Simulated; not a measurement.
## Molecular dynamics of HW12C12O

Input:

```yaml
crystal:
  lattice:
    - [5.77632, 0.0, 0.0]
    - [-2.88816, 5.00244, 0.0]
    - [0.0, 0.0, 20.0641]
  atoms:
    - { symbol: W, position: [0.0, 0.0, 0.0498403] }
    - { symbol: C, position: [0.3333333, 0.1666667, 0.1202556] }
    - { symbol: W, position: [0.0, 0.0, 0.1906709] }
    - { symbol: C, position: [0.3333333, 0.1666667, 0.2610862] }
    - { symbol: W, position: [0.0, 0.0, 0.3315015] }
    - { symbol: C, position: [0.3333333, 0.1666667, 0.4019169] }
    - { symbol: W, position: [0.0, 0.5, 0.0498403] }
    - { symbol: C, position: [0.3333333, 0.6666667, 0.1202556] }
    - { symbol: W, position: [0.0, 0.5, 0.1906709] }
    - { symbol: C, position: [0.3333333, 0.6666667, 0.2610862] }
    - { symbol: W, position: [0.0, 0.5, 0.3315015] }
    - { symbol: C, position: [0.3333333, 0.6666667, 0.4019169] }
    - { symbol: W, position: [0.5, 0.0, 0.0498403] }
    - { symbol: C, position: [0.8333333, 0.1666667, 0.1202556] }
    - { symbol: W, position: [0.5, 0.0, 0.1906709] }
    - { symbol: C, position: [0.8333333, 0.1666667, 0.2610862] }
    - { symbol: W, position: [0.5, 0.0, 0.3315015] }
    - { symbol: C, position: [0.8333333, 0.1666667, 0.4019169] }
    - { symbol: W, position: [0.5, 0.5, 0.0498403] }
    - { symbol: C, position: [0.8333333, 0.6666667, 0.1202556] }
    - { symbol: W, position: [0.5, 0.5, 0.1906709] }
    - { symbol: C, position: [0.8333333, 0.6666667, 0.2610862] }
    - { symbol: W, position: [0.5, 0.5, 0.3315015] }
    - { symbol: C, position: [0.8333333, 0.6666667, 0.4019169] }
    - { symbol: O, position: [0.1648093, 0.329552, 0.5301021] }
    - { symbol: H, position: [0.1374593, 0.3620977, 0.5764536] }
basis:
  ecutwfc: 420.0
kpoints:
  mp_grid: { grid: [3, 3, 1] }
hamiltonian:
  xc: pbe
  pseudopotentials: { kind: paw, paw: { folder: soft_1 } }
scf:
  occupations: { method: fermi_dirac, width: 0.05 }
  lower_state_search: "off"
  max_iter: 73
md:
  timestep: 1.5
  n_steps: 200
  ensemble: nve
  initial_velocities: zero
  seed: 858292
  initial_site_velocities:
    - { site: 24, velocity: [0.0, 0.0, -0.021304] }
    - { site: 25, velocity: [0.0, 0.0, -0.021304] }
  constraints: [{ sites: [0, 1, 6, 7, 12, 13, 18, 19] }]
```

Run as:

```bash
$ dft run input.yaml --threads 4 --pin off --max-ram 10240MiB --backend cpu --events-out ev --progress --plain --runs-dir out
```

It starts from an unrelaxed structure (largest force component 5.92 eV/Å).

Output, in part (step lines):

```
md step     0: t =     0.00 fs  T =   171.9 K  F+E_penalty+E_count = -128205.13884316 eV  E_kin = 0.399999 eV  conserved = -128204.73884433 eV  (21 SCF iters)
md step     1: t =     1.50 fs  T =   215.7 K  F+E_penalty+E_count = -128205.24110544 eV  E_kin = 0.501881 eV  conserved = -128204.73922447 eV  (10 SCF iters)
md step     2: t =     3.00 fs  T =   324.1 K  F+E_penalty+E_count = -128205.49404114 eV  E_kin = 0.754054 eV  conserved = -128204.73998691 eV  (11 SCF iters)
md step     3: t =     4.50 fs  T =   491.7 K  F+E_penalty+E_count = -128205.88537349 eV  E_kin = 1.143984 eV  conserved = -128204.74138992 eV  (11 SCF iters)
md step     4: t =     6.00 fs  T =   708.6 K  F+E_penalty+E_count = -128206.39276938 eV  E_kin = 1.648714 eV  conserved = -128204.74405512 eV  (12 SCF iters)
md step     5: t =     7.50 fs  T =   957.0 K  F+E_penalty+E_count = -128206.97526614 eV  E_kin = 2.226564 eV  conserved = -128204.74870231 eV  (10 SCF iters)
md step     6: t =     9.00 fs  T =  1208.2 K  F+E_penalty+E_count = -128207.56564682 eV  E_kin = 2.810996 eV  conserved = -128204.75465075 eV  (10 SCF iters)
md step     7: t =    10.50 fs  T =  1425.8 K  F+E_penalty+E_count = -128208.07800369 eV  E_kin = 3.317468 eV  conserved = -128204.76053537 eV  (9 SCF iters)
[... lines left out ...]
md step   200: t =   300.00 fs  T =  3210.8 K  F+E_penalty+E_count = -128207.67008813 eV  E_kin = 7.470559 eV  conserved = -128200.19952953 eV  (12 SCF iters)
```

The steps, from the saved trajectory:

```json
{"time (fs)": "0", "T (K)": "172", "potential energy less start (eV)": "0.000", "conserved less start (meV/atom)": "0.00"}
{"time (fs)": "9", "T (K)": "1208", "potential energy less start (eV)": "-2.427", "conserved less start (meV/atom)": "-0.61"}
{"time (fs)": "18", "T (K)": "1133", "potential energy less start (eV)": "-2.254", "conserved less start (meV/atom)": "-0.66"}
{"time (fs)": "27", "T (K)": "581", "potential energy less start (eV)": "-0.953", "conserved less start (meV/atom)": "0.01"}
{"time (fs)": "36", "T (K)": "1832", "potential energy less start (eV)": "-3.889", "conserved less start (meV/atom)": "-1.06"}
{"time (fs)": "45", "T (K)": "860", "potential energy less start (eV)": "-1.601", "conserved less start (meV/atom)": "-0.02"}
{"time (fs)": "54", "T (K)": "1168", "potential energy less start (eV)": "-2.329", "conserved less start (meV/atom)": "-0.42"}
{"time (fs)": "63", "T (K)": "1465", "potential energy less start (eV)": "-3.026", "conserved less start (meV/atom)": "-0.68"}
{"time (fs)": "72", "T (K)": "910", "potential energy less start (eV)": "-1.716", "conserved less start (meV/atom)": "0.03"}
{"time (fs)": "81", "T (K)": "2064", "potential energy less start (eV)": "-4.433", "conserved less start (meV/atom)": "-1.19"}
{"time (fs)": "90", "T (K)": "1529", "potential energy less start (eV)": "-3.161", "conserved less start (meV/atom)": "-0.14"}
{"time (fs)": "99", "T (K)": "1793", "potential energy less start (eV)": "-3.774", "conserved less start (meV/atom)": "-0.09"}
{"time (fs)": "108", "T (K)": "2481", "potential energy less start (eV)": "-5.431", "conserved less start (meV/atom)": "-2.22"}
{"time (fs)": "117", "T (K)": "1788", "potential energy less start (eV)": "-3.948", "conserved less start (meV/atom)": "-7.23"}
{"time (fs)": "126", "T (K)": "1321", "potential energy less start (eV)": "-2.418", "conserved less start (meV/atom)": "9.84"}
{"time (fs)": "135", "T (K)": "2010", "potential energy less start (eV)": "-4.119", "conserved less start (meV/atom)": "6.08"}
{"time (fs)": "144", "T (K)": "2292", "potential energy less start (eV)": "-4.638", "conserved less start (meV/atom)": "11.35"}
{"time (fs)": "153", "T (K)": "1970", "potential energy less start (eV)": "-3.157", "conserved less start (meV/atom)": "39.48"}
{"time (fs)": "162", "T (K)": "2300", "potential energy less start (eV)": "-3.912", "conserved less start (meV/atom)": "40.02"}
{"time (fs)": "171", "T (K)": "2337", "potential energy less start (eV)": "-4.072", "conserved less start (meV/atom)": "37.17"}
{"time (fs)": "180", "T (K)": "2583", "potential energy less start (eV)": "-4.654", "conserved less start (meV/atom)": "36.81"}
{"time (fs)": "189", "T (K)": "2881", "potential energy less start (eV)": "-2.554", "conserved less start (meV/atom)": "144.21"}
{"time (fs)": "198", "T (K)": "3516", "potential energy less start (eV)": "-4.029", "conserved less start (meV/atom)": "144.28"}
{"time (fs)": "207", "T (K)": "2606", "potential energy less start (eV)": "-1.880", "conserved less start (meV/atom)": "145.53"}
{"time (fs)": "216", "T (K)": "1818", "potential energy less start (eV)": "0.697", "conserved less start (meV/atom)": "174.14"}
{"time (fs)": "225", "T (K)": "1879", "potential energy less start (eV)": "0.545", "conserved less start (meV/atom)": "173.76"}
{"time (fs)": "234", "T (K)": "2848", "potential energy less start (eV)": "-1.710", "conserved less start (meV/atom)": "173.73"}
{"time (fs)": "243", "T (K)": "2903", "potential energy less start (eV)": "-1.775", "conserved less start (meV/atom)": "176.14"}
{"time (fs)": "252", "T (K)": "2938", "potential energy less start (eV)": "-1.949", "conserved less start (meV/atom)": "172.54"}
{"time (fs)": "261", "T (K)": "2757", "potential energy less start (eV)": "-1.515", "conserved less start (meV/atom)": "173.11"}
{"time (fs)": "270", "T (K)": "3427", "potential energy less start (eV)": "-3.119", "conserved less start (meV/atom)": "171.33"}
{"time (fs)": "279", "T (K)": "3935", "potential energy less start (eV)": "-4.277", "conserved less start (meV/atom)": "172.20"}
{"time (fs)": "288", "T (K)": "2998", "potential energy less start (eV)": "-2.079", "conserved less start (meV/atom)": "172.95"}
{"time (fs)": "297", "T (K)": "3496", "potential energy less start (eV)": "-3.269", "conserved less start (meV/atom)": "171.73"}
```

The run went to its last step. The conserved energy changed by up to 180 meV per atom, so the integration failed: the time step of 1.5 fs is too long for the fastest motions that this run met, and the later frames carry no physical meaning.

Mean squared displacements from the first frame to the last: W 0.01 Å², C 1.76 Å², O 21.87 Å², H 90.44 Å².

Last frame:

```xyz
26
Lattice="5.7763 0.0000 0.0000 -2.8882 5.0024 0.0000 0.0000 0.0000 20.0641" Properties=species:S:1:pos:R:3
W 0.000 0.000 1.000
C 1.444 0.834 2.413
W -0.042 0.022 3.863
C 1.467 0.845 5.263
W -0.090 0.047 6.717
C 2.048 1.014 8.111
W -1.444 2.501 1.000
C 0.000 3.335 2.413
W -1.468 2.505 3.846
C -0.082 3.224 5.314
W -1.509 2.521 6.662
C 1.340 5.380 11.095
W 2.888 0.000 1.000
C 4.332 0.834 2.413
W 2.861 0.043 3.868
C 4.279 0.783 5.283
W 2.787 -0.013 6.746
C 4.950 -1.285 8.153
W 1.444 2.501 1.000
C 2.888 3.335 2.413
W 1.402 2.523 3.837
C 2.738 3.305 5.280
W 1.357 2.526 6.598
C 3.328 3.067 8.703
O 0.948 6.228 10.640
H -8.171 6.019 8.399
```

Run time: 52 min on 4 threads of Intel(R) Xeon(R) Platinum 8259CL CPU @ 2.50GHz (Skylake/Cascade Lake), on a shared host, peak memory 2 GiB.
